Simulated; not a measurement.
# InPt (R-3m): a series of runs

The runs below take InPt through band structure, single point, with PBEsol.

Everything below comes from runs of the program. Logs are shortened: lines on timing, memory, paths and dates and some standing lists are left out, and cuts for length are marked.

### Step 1. Starting point

Symmetry: R-3m, No. 166, trigonal system. The conventional cell has a = 3.165 Å, b = 3.165 Å, c = 12.986 Å, α = 90.00°, β = 90.00°, γ = 120.00°. Pt (site symmetry -3m) is surrounded by 6 In at 2.83 Å and 6 Pt at 3.16 Å. In (site symmetry -3m) has 6 Pt at 2.83 Å and 6 In at 3.16 Å as nearest neighbours.

The cell comes from a database or a generator and needn't be the stable form of this composition.

### Step 2. Band structure, PBEsol

The input, input.yaml:

```yaml
crystal:
  lattice:
    - [1.5824430615, 0.9136239275, 4.3286344515]
    - [-1.5824430615, 0.9136239275, 4.3286344515]
    - [0.0, -1.8272478551, 4.3286344515]
  atoms:
    - { symbol: Pt, position: [0.0, 0.0, 0.0] }
    - { symbol: In, position: [0.5, 0.5, 0.5] }
kpoints:
  mp_grid: { grid: [10, 10, 10] }
  band_path:
    path:
      - [0.0, 0.0, 0.0]
      - [0.5, 0.0, 0.0]
      - [0.5, 0.1963656681, -0.1963656681]
    npoints: 12
scf:
  occupations: { method: fermi_dirac, width: 0.05 }
hamiltonian:
  xc: pbesol
  pseudopotentials:
    kind: all_electron
    lapw: { basis_error: 0.001 }
    dirac_shells: { In: ["3p", "3d"], Pt: ["4p", "4d"] }
output:
  forces: true
  stress: true
  eigenvalues: true
```

Potentials or basis: all-electron LAPW, inner shells corrected to Dirac's equation.

Run with:

```bash
> dft run input.yaml --threads 1 --pin off --max-ram 3072MiB --backend cpu --events-out ev --progress --plain --runs-dir out
```

Log:

```text
Warning: RAYON_NUM_THREADS=1 ignored (pool sized by the plan → 1); use --threads N
LAPW: plane waves up to 8.171 Å⁻¹, error target 1.0e-3 eV per atom; small_component_spin mean_spin; In in spheres of 1.410 Å, 21 of its electrons in bands, Dirac shells [2p, 3p, 3d]; Pt in spheres of 1.423 Å, 42 of its electrons in bands, Dirac shells [2p, 3p, 4p, 3d, 4d] (how accurate: hamiltonian.pseudopotentials.lapw.basis_error, Limitations)
Engine: dft, aarch64-unknown-linux-gnu
Pseudopotentials: kind: all_electron
Pseudopotential: Pt, LAPW, valence charge 42, lapw/all_electron/scalar/gaussian/Pt, Koelling and Harmon's equation with Dirac's for 2p 3p 4p 3d 4d, gaussian nucleus
Pseudopotential: In, LAPW, valence charge 21, lapw/all_electron/scalar/gaussian/In, Koelling and Harmon's equation with Dirac's for 2p 3p 3d, gaussian nucleus
Functional definition: PBEsol
  exchange = pbesol_x
  correlation = pbesol_c
Crystal: 2 atoms, lattice volume = 37.549 Å³
Basis set: ecut = 254.4048724327325 eV, 341 PW (Γ), FFT grids on a1−a3, a2−a3, a3, exchange–correlation at level 2
Bands: 38, of which v1, the nominal top of the filled ones, is band 32 counted from 1 (31 counted from 0)
Symmetry: 12 space group operations
Space group: R-3m (ITA 166), of the structure as read, at distance tolerance 3.3e-5 Å
k-points: 116 of 1000
Non-local potential: Pt, projectors of the file, none
Non-local potential: In, projectors of the file, none
Initial density: superposition of atomic densities (chi_scale 0.1, normalization cell, long waves kept (reshape's long-wave potential 0.00 eV rms))
Initial wavefunctions: plane waves of lowest kinetic energy (no species holds an atomic orbital)
Functional: x = pbesol(κ = 0.804, μ = 0.12345679012345678), c = pbesol(β = 0.046)
iter 1 solved again at ethr=2.32e-4 eV; its pass at ethr=1.00e-1 eV (dr2=1.46e-1 eV) is discarded
SCF iter   1: F=—  HF=-661732.740171 eV  |F-HF|=—  |Δ(HF+E_count)|=         —  Δρ=2.41e-2  dr2=1.47e-1  ethr=2.32e-4  ⟨swp⟩=2.8  Hψ=28476  notcnv=0
preconditioner: auto → Kerker (q_TF=auto, 2.974 Å⁻¹)  [metal: Δε(μ)=0.076 eV  Ē_g=15.539 eV  σ=0.050 eV  W_gap=0.36  n_scr=16 (ndim 8)  ℏωp=29.1 eV  f_vac=0.000  D(μ)=0.71/eV (n_scr^D=2)]
SCF iter   2: F=—  HF=-661732.541765 eV  |F-HF|=—  |Δ(HF+E_count)|=   1.98e-1  Δρ=1.59e-2  dr2=2.72e-1  ethr=2.32e-4  ⟨swp⟩=2.1  Hψ=13469  notcnv=0
SCF iter   3: F=—  HF=-661732.424479 eV  |F-HF|=—  |Δ(HF+E_count)|=   1.17e-1  Δρ=1.01e-2  dr2=5.96e-2  ethr=2.32e-4  ⟨swp⟩=2.0  Hψ=12982  notcnv=0
SCF iter   4: F=—  HF=-661732.410082 eV  |F-HF|=—  |Δ(HF+E_count)|=         —  Δρ=5.29e-3  dr2=2.59e-2  ethr=9.45e-5  ⟨swp⟩=2.0  Hψ=12796  notcnv=0
the basis was enlarged: its passes take 310.1 KiB over the memory plan, 1 of 1 planned eigensolver slots
SCF iter   5: F=—  HF=-661732.404760 eV  |F-HF|=—  |Δ(HF+E_count)|=   5.32e-3  Δρ=2.19e-3  dr2=4.13e-3  ethr=4.11e-5  ⟨swp⟩=2.0  Hψ=12781  notcnv=0
iter 6 solved again at ethr=3.84e-7 eV; its pass at ethr=6.56e-6 eV (dr2=2.42e-4 eV) is discarded
SCF iter   6: F=—  HF=-661732.404537 eV  |F-HF|=—  |Δ(HF+E_count)|=   2.23e-4  Δρ=4.96e-4  dr2=2.42e-4  ethr=3.84e-7  ⟨swp⟩=2.0  Hψ=21760  notcnv=0
SCF iter   7: F=—  HF=-661732.404060 eV  |F-HF|=—  |Δ(HF+E_count)|=   4.78e-4  Δρ=4.06e-4  dr2=8.66e-5  ethr=3.84e-7  ⟨swp⟩=2.0  Hψ=12730  notcnv=0
SCF iter   8: F=—  HF=-661732.404052 eV  |F-HF|=—  |Δ(HF+E_count)|=   7.37e-6  Δρ=1.44e-4  dr2=1.40e-5  ethr=1.38e-7  ⟨swp⟩=2.0  Hψ=12730  notcnv=0
SCF iter   9: F=—  HF=-661732.404049 eV  |F-HF|=—  |Δ(HF+E_count)|=   3.00e-6  Δρ=3.59e-5  dr2=5.85e-7  ethr=2.22e-8  ⟨swp⟩=2.0  Hψ=12730  notcnv=0
SCF iter  10: F=-661732.404049 eV  HF=-661732.404049 eV  |F-HF|=2.61e-8  |Δ(HF+E_count)|=   8.91e-8  Δρ=1.18e-5  dr2=4.45e-8  ethr=9.29e-10  ⟨swp⟩=2.0  Hψ=12730  notcnv=0
SCF 1 converged in 10 iterations: F = -661732.404049 eV  dr2 = 4.45e-8
NSCF: frozen V_eff on 25 k-points
SCF converged after 10 iterations
Free energy (F): -661732.404049 eV
Harris-Foulkes:  -661732.404049 eV  (|F-HF|=2.61e-8)
Internal energy: -661732.396544 eV  (E = F + TS)
E sigma→0 (E₀):  -661732.400297 eV
Entropy (-TS):   -0.007505 eV (-3.752 meV/atom)
Fermi energy:    20.973247 eV
--- Per-component energies (eV) ---
  E_band       = -4010.509119
  E_kinetic    = 741690.605716
  E_xc         = -13863.621680
  E_electrostatic = -1389559.380580  (all electrons and nuclei)
  E_smearing   = -0.007505  (= −TS)
  E_closure    = 0.000000  (closes the sum)
  E_atoms      = -661721.979077  (free atoms, spherical and without spin; not in F)
  Σ components = -661732.404049   (vs F -661732.404049, Δ=0.00e0)
  Basis errors (estimates in eV, not in F): energy 3.0e-4 per atom: plane waves 2.6e-4 (1.4e-4 summed), levels above the bands 3.6e-91, relativity 5.0e-8, radial functions 3.8e-5, core shells 1.1e-7; eigenvalues (radial functions only) 3.0e-6; not estimated: angular momenta, meshes, grids; target (lapw.basis_error) 1.0e-3; muffin-tin radii In 1.410 Å, Pt 1.423 Å
--- Forces (eV/Å), atoms counted from 1 ---
  atom   1  Pt    -0.00000000     0.00000000     0.00000000
  atom   2  In     0.00000000     0.00000000    -0.00000000
  max |Σ_I F_I| component: 5.26e-31 eV/Å
--- Stress (GPa, compression-positive) ---
       -6.686626       0.000000      -0.000000
        0.000000      -6.686626       0.000000
       -0.000000       0.000000      -6.834459
  P = ⅓ Tr σ = -6.7359 GPa (-67.359 kbar)
--- Band table (eV; the first three rows and the last of 116) ---
  k-point 0: bands = ["-281.5609", "-281.5175", "-281.5175", "-281.4312", "-281.4312", "-94.2454", "-77.1389", "-52.7919", "-52.7919", "-52.7183", "-45.7371", "-45.7159", "-45.7159", "-45.6631", "-45.6631", "-45.6005", "-45.5993", "-31.4651", "-31.2531", "-31.2531", "6.2785", "6.3267", "6.3267", "6.6257", "6.6257", "10.5123", "16.3944", "18.1496", "18.1496", "18.9916", "18.9916", "19.6929", "23.9788", "31.3265", "31.3265", "32.2310", "33.6503", "36.1251"]
  k-point 1: bands = ["-281.5609", "-281.5175", "-281.5175", "-281.4312", "-281.4312", "-94.2453", "-77.1386", "-52.7932", "-52.7923", "-52.7182", "-45.7370", "-45.7160", "-45.7159", "-45.6631", "-45.6630", "-45.6006", "-45.5993", "-31.4643", "-31.2607", "-31.2551", "6.2941", "6.3326", "6.3690", "6.5998", "6.6228", "10.7501", "16.5341", "17.9835", "18.2962", "18.3257", "18.9116", "20.5479", "24.0924", "29.7612", "31.0359", "32.1092", "33.5670", "34.9520"]
  k-point 2: bands = ["-281.5609", "-281.5175", "-281.5175", "-281.4312", "-281.4312", "-94.2451", "-77.1379", "-52.7964", "-52.7931", "-52.7179", "-45.7370", "-45.7160", "-45.7160", "-45.6631", "-45.6630", "-45.6007", "-45.5992", "-31.4622", "-31.2805", "-31.2602", "6.2515", "6.4283", "6.4804", "6.5328", "6.6164", "11.4579", "16.7749", "17.5311", "17.8800", "18.6622", "18.7463", "21.5087", "24.6415", "26.9681", "30.4039", "31.7302", "32.1251", "34.4462"]
  k-point 115: bands = ["-281.5609", "-281.5175", "-281.5175", "-281.4312", "-281.4312", "-94.2454", "-77.1389", "-52.7919", "-52.7919", "-52.7182", "-45.7371", "-45.7159", "-45.7159", "-45.6631", "-45.6631", "-45.6005", "-45.5993", "-31.4664", "-31.2532", "-31.2532", "6.3173", "6.3437", "6.3437", "6.6594", "6.6594", "12.4542", "13.6208", "17.4141", "17.9788", "17.9788", "18.8219", "18.8219", "31.8888", "32.5491", "33.1632", "33.1632", "33.6423", "34.2062"]
```

Run time: 57 s. Hardware: 1 thread of Arm Neoverse V1, shared host; peak memory 0.57 GiB.

Results:

- Free energy: -661732.4040 eV
- Pressure: -6.7 GPa
- Band gap along the path: none (metal or under the smearing width)

Stress tensor (GPa, compression positive):
```
-6.69  0.00  0.00
 0.00 -6.69  0.00
 0.00  0.00 -6.83
```

Levels at the corners of the path, in eV from the Fermi level:
```
point  band 27  band 28  band 29  band 30  band 31  band 32  band 33  band 34  band 35  band 36
    Γ    -4.58    -2.82    -2.82    -1.98    -1.98    -1.28     3.01    10.35    10.35    11.26
    L    -4.87    -4.18    -3.70    -2.82    -0.94     0.40     3.32     4.66     8.30     8.94
   B1    -3.99    -3.65    -3.41    -2.66    -0.43     0.52     0.81     1.87     6.32     7.55
```

Caveat: spin-orbit coupling is left out, which moves the levels of the heavy elements.

### Step 3. Single point, PBEsol, 18.77 Å³/atom (strain_z_fixed_volume = -0.04)

The input, input.yaml:

```yaml
crystal:
  lattice:
    - [1.6150741865, 0.9324635163, 4.1554890734]
    - [-1.6150741865, 0.9324635163, 4.1554890734]
    - [0.0, -1.8649270327, 4.1554890734]
  atoms:
    - { symbol: Pt, position: [0.0, 0.0, 0.0] }
    - { symbol: In, position: [0.5, 0.5, 0.5] }
kpoints:
  mp_grid: { grid: [10, 10, 10] }
scf:
  occupations: { method: fermi_dirac, width: 0.05 }
hamiltonian:
  xc: pbesol
  pseudopotentials: { kind: all_electron, lapw: { basis_error: 0.001 } }
output:
  forces: true
  stress: true
  eigenvalues: true
```

Potentials or basis: all-electron LAPW, scalar-relativistic.

Run with:

```bash
> dft run input.yaml --threads 1 --pin off --max-ram 3072MiB --backend cpu --events-out ev --progress --plain --runs-dir out
```

Run time: 55 s. Hardware: 1 thread of Arm Neoverse V1, shared host; peak memory 0.58 GiB.

Results (log left out):

```
Free energy            : -660792.1879 eV
Pressure               : -4.6 GPa
Band gap on the k mesh : none (metal or under the smearing width)
```

### Step 4. Single point, PBEsol, 18.77 Å³/atom (strain_z_fixed_volume = -0.02)

Changes to input.yaml since step 3:

```diff
@@ -2,5 +2,5 @@
   lattice:
-    - [1.6150741865, 0.9324635163, 4.1554890734]
-    - [-1.6150741865, 0.9324635163, 4.1554890734]
-    - [0.0, -1.8649270327, 4.1554890734]
+    - [1.5985088852, 0.9228995351, 4.2420617625]
+    - [-1.5985088852, 0.9228995351, 4.2420617625]
+    - [0.0, -1.8457990704, 4.2420617625]
   atoms:
```

Run with:

```bash
> dft run input.yaml --threads 1 --pin off --max-ram 3072MiB --backend cpu --events-out ev --progress --plain --runs-dir out
```

It took 54 s on 1 thread of Arm Neoverse V1, shared host; peak memory 0.57 GiB.

Results (log left out):

```
Free energy            : -660792.2008 eV
Pressure               : -5.8 GPa
Band gap on the k mesh : none (metal or under the smearing width)
```

### Step 5. Band structure, PBEsol

The input, input.yaml:

```yaml
crystal:
  lattice:
    - [1.5824430615, 0.9136239275, 4.3286344515]
    - [-1.5824430615, 0.9136239275, 4.3286344515]
    - [0.0, -1.8272478551, 4.3286344515]
  atoms:
    - { symbol: Pt, position: [0.0, 0.0, 0.0] }
    - { symbol: In, position: [0.5, 0.5, 0.5] }
kpoints:
  mp_grid: { grid: [8, 8, 8] }
  band_path:
    path:
      - [0.0, 0.0, 0.0]
      - [0.5, 0.0, 0.0]
      - [0.5, 0.1963656681, -0.1963656681]
    npoints: 10
scf:
  occupations: { method: fermi_dirac, width: 0.05 }
hamiltonian:
  xc: pbesol
  pseudopotentials: { kind: all_electron, lapw: { basis_error: 0.001 } }
output:
  forces: true
  stress: true
  eigenvalues: true
```

Potentials or basis: all-electron LAPW, scalar-relativistic.

Run with:

```bash
> dft run input.yaml --threads 1 --pin off --max-ram 3072MiB --backend cpu --events-out ev --progress --plain --runs-dir out
```

Log:

```text
Warning: RAYON_NUM_THREADS=1 ignored (pool sized by the plan → 1); use --threads N
LAPW: plane waves up to 8.171 Å⁻¹, error target 1.0e-3 eV per atom; small_component_spin mean_spin; In in spheres of 1.410 Å, 21 of its electrons in bands, Dirac shells []; Pt in spheres of 1.423 Å, 42 of its electrons in bands, Dirac shells [] (how accurate: hamiltonian.pseudopotentials.lapw.basis_error, Limitations)
[... 2 set-up lines as earlier in the session ...]
Pseudopotential: Pt, LAPW, valence charge 42, lapw/all_electron/scalar/gaussian/Pt, Koelling and Harmon's equation, gaussian nucleus
Pseudopotential: In, LAPW, valence charge 21, lapw/all_electron/scalar/gaussian/In, Koelling and Harmon's equation, gaussian nucleus
[... 3 set-up lines as earlier in the session ...]
[... 39 lines left out ...]
  E_smearing   = -0.009266  (= −TS)
  E_closure    = 0.000000  (closes the sum)
  E_atoms      = -660781.777237  (free atoms, spherical and without spin; not in F)
  Σ components = -660792.195088   (vs F -660792.195088, Δ=0.00e0)
  Basis errors (estimates in eV, not in F): energy 3.0e-4 per atom: plane waves 2.7e-4 (1.4e-4 summed), levels above the bands 3.5e-90, relativity 3.7e-8, radial functions 3.7e-5, core shells 1.1e-7; eigenvalues (radial functions only) 3.1e-6; not estimated: angular momenta, meshes, grids; target (lapw.basis_error) 1.0e-3; muffin-tin radii In 1.410 Å, Pt 1.423 Å
--- Forces (eV/Å), atoms counted from 1 ---
  atom   1  Pt     0.00000000     0.00000000     0.00000000
  atom   2  In    -0.00000000    -0.00000000     0.00000000
  max |Σ_I F_I| component: 1.58e-30 eV/Å
--- Stress (GPa, compression-positive) ---
       -6.450563       0.000000       0.000000
        0.000000      -6.450563       0.000000
        0.000000       0.000000      -6.980924
  P = ⅓ Tr σ = -6.6274 GPa (-66.274 kbar)
--- Band table (eV; the first three rows and the last of 65) ---
  k-point 0: bands = ["-281.8272", "-281.7825", "-281.7825", "-281.6921", "-281.6921", "-94.2736", "-77.1664", "-52.8229", "-52.8229", "-52.7435", "-45.7704", "-45.7488", "-45.7488", "-45.6939", "-45.6939", "-45.6277", "-45.6266", "-31.4955", "-31.2723", "-31.2723", "6.2623", "6.3037", "6.3037", "6.6089", "6.6089", "10.5024", "16.4025", "18.1662", "18.1662", "18.9978", "18.9978", "19.6853", "23.9693", "31.3121", "31.3121", "32.2219", "33.6495", "36.1187"]
  k-point 1: bands = ["-281.8272", "-281.7825", "-281.7825", "-281.6921", "-281.6921", "-94.2735", "-77.1660", "-52.8247", "-52.8234", "-52.7433", "-45.7704", "-45.7488", "-45.7488", "-45.6939", "-45.6939", "-45.6278", "-45.6266", "-31.4943", "-31.2839", "-31.2753", "6.2671", "6.3318", "6.3686", "6.5692", "6.6045", "10.8733", "16.6115", "17.8930", "18.1743", "18.3927", "18.8754", "20.8141", "24.1627", "29.0691", "30.8783", "32.0382", "33.4512", "34.5793"]
  k-point 2: bands = ["-281.8272", "-281.7825", "-281.7825", "-281.6921", "-281.6921", "-94.2732", "-77.1650", "-52.8292", "-52.8246", "-52.7428", "-45.7704", "-45.7489", "-45.7488", "-45.6939", "-45.6939", "-45.6279", "-45.6265", "-31.4913", "-31.3118", "-31.2825", "6.1990", "6.4709", "6.4774", "6.5244", "6.5990", "11.9686", "16.7210", "17.4077", "17.8652", "18.5715", "19.0047", "21.7705", "25.1875", "25.6627", "30.0589", "30.7997", "31.5264", "33.7118"]
  k-point 64: bands = ["-281.8272", "-281.7825", "-281.7825", "-281.6921", "-281.6921", "-94.2736", "-77.1664", "-52.8229", "-52.8229", "-52.7433", "-45.7704", "-45.7488", "-45.7488", "-45.6939", "-45.6939", "-45.6277", "-45.6266", "-31.4968", "-31.2725", "-31.2725", "6.3006", "6.3205", "6.3205", "6.6425", "6.6425", "12.4370", "13.6275", "17.4145", "17.9950", "17.9950", "18.8284", "18.8284", "31.8845", "32.5347", "33.1456", "33.1456", "33.6521", "34.1923"]
```

Wall time 34 s (1 thread of Arm Neoverse V1, shared host); peak memory 0.42 GiB.

What came out:

| Item | Value |
| --- | --- |
| Free energy | -660792.1951 eV |
| Pressure | -6.6 GPa |
| Band gap along the path | none (metal or under the smearing width) |

Levels at the corners of the path, in eV from the Fermi level:
| point | band 27 | band 28 | band 29 | band 30 | band 31 | band 32 | band 33 | band 34 | band 35 | band 36 |
| --- | --- | --- | --- | --- | --- | --- | --- | --- | --- | --- |
| Γ | -4.65 | -2.88 | -2.88 | -2.05 | -2.05 | -1.36 | 2.92 | 10.26 | 10.26 | 11.17 |
| L | -4.94 | -4.27 | -3.77 | -2.89 | -1.00 | 0.33 | 3.25 | 4.57 | 8.20 | 8.86 |
| B1 | -4.06 | -3.72 | -3.48 | -2.73 | -0.52 | 0.44 | 0.73 | 1.79 | 6.23 | 7.47 |

Caveat: the k mesh is thin for a metal, which can move the energy by tens of meV per atom; spin-orbit coupling is left out, which moves the levels of the heavy elements.

### Step 6. Band structure, PBEsol, spin-orbit coupling, no magnetisation

Changes to input.yaml since step 5:

```diff
@@ -21,2 +21,5 @@
   pseudopotentials: { kind: all_electron, lapw: { basis_error: 0.001 } }
+magnetization:
+  noncollinear: true
+  spin_orbit: true
 output:
```

Potentials or basis: all-electron LAPW, relativistic spinors.

Run with:

```bash
> dft run input.yaml --threads 1 --pin off --max-ram 3072MiB --backend cpu --events-out ev --progress --plain --runs-dir out
```

It took 6.4 min on 1 thread of Arm Neoverse V1, shared host; peak memory 0.8 GiB.

Results (log left out):

* Free energy: -661741.0548 eV
* Pressure: -6.7 GPa
* Band gap along the path: none (metal or under the smearing width)

Stress tensor (GPa, compression positive):
```
-6.60  0.00  0.00
 0.00 -6.60  0.00
 0.00  0.00 -6.98
```

Levels at the corners of the path, in eV from the Fermi level:
```tsv
point	band 59	band 60	band 61	band 62	band 63	band 64	band 65	band 66
Γ	-2.32	-2.32	-1.67	-1.67	-1.45	-1.45	2.94	2.94
L	-2.79	-2.79	-1.09	-1.09	0.39	0.39	3.10	3.10
B1	-2.74	-2.74	-0.56	-0.56	0.39	0.39	0.77	0.77
```

Caveat: the k mesh is thin for a metal, which can move the energy by tens of meV per atom.

### Step 7. Summary

```csv
potentials or basis,spin,k mesh,pressure (GPa)
"all-electron LAPW, inner shells corrected to Dirac's equation",off,10 × 10 × 10,-6.7
"all-electron LAPW, scalar-relativistic",off,8 × 8 × 8,-6.6
"all-electron LAPW, relativistic spinors","SOC, no magnetisation",8 × 8 × 8,-6.7
```

Alike in all rows: task band structure; level PBEsol; cell as given; cutoff (eV) 254; smearing fermi-dirac 0.05 eV; basis error allowed 0.001 eV/atom.

Caveats: spin-orbit coupling is left out, which moves the levels of the heavy elements (some runs); the k mesh is thin for a metal, which can move the energy by tens of meV per atom (some runs).

Compare energies only between runs with the same functional and basis.
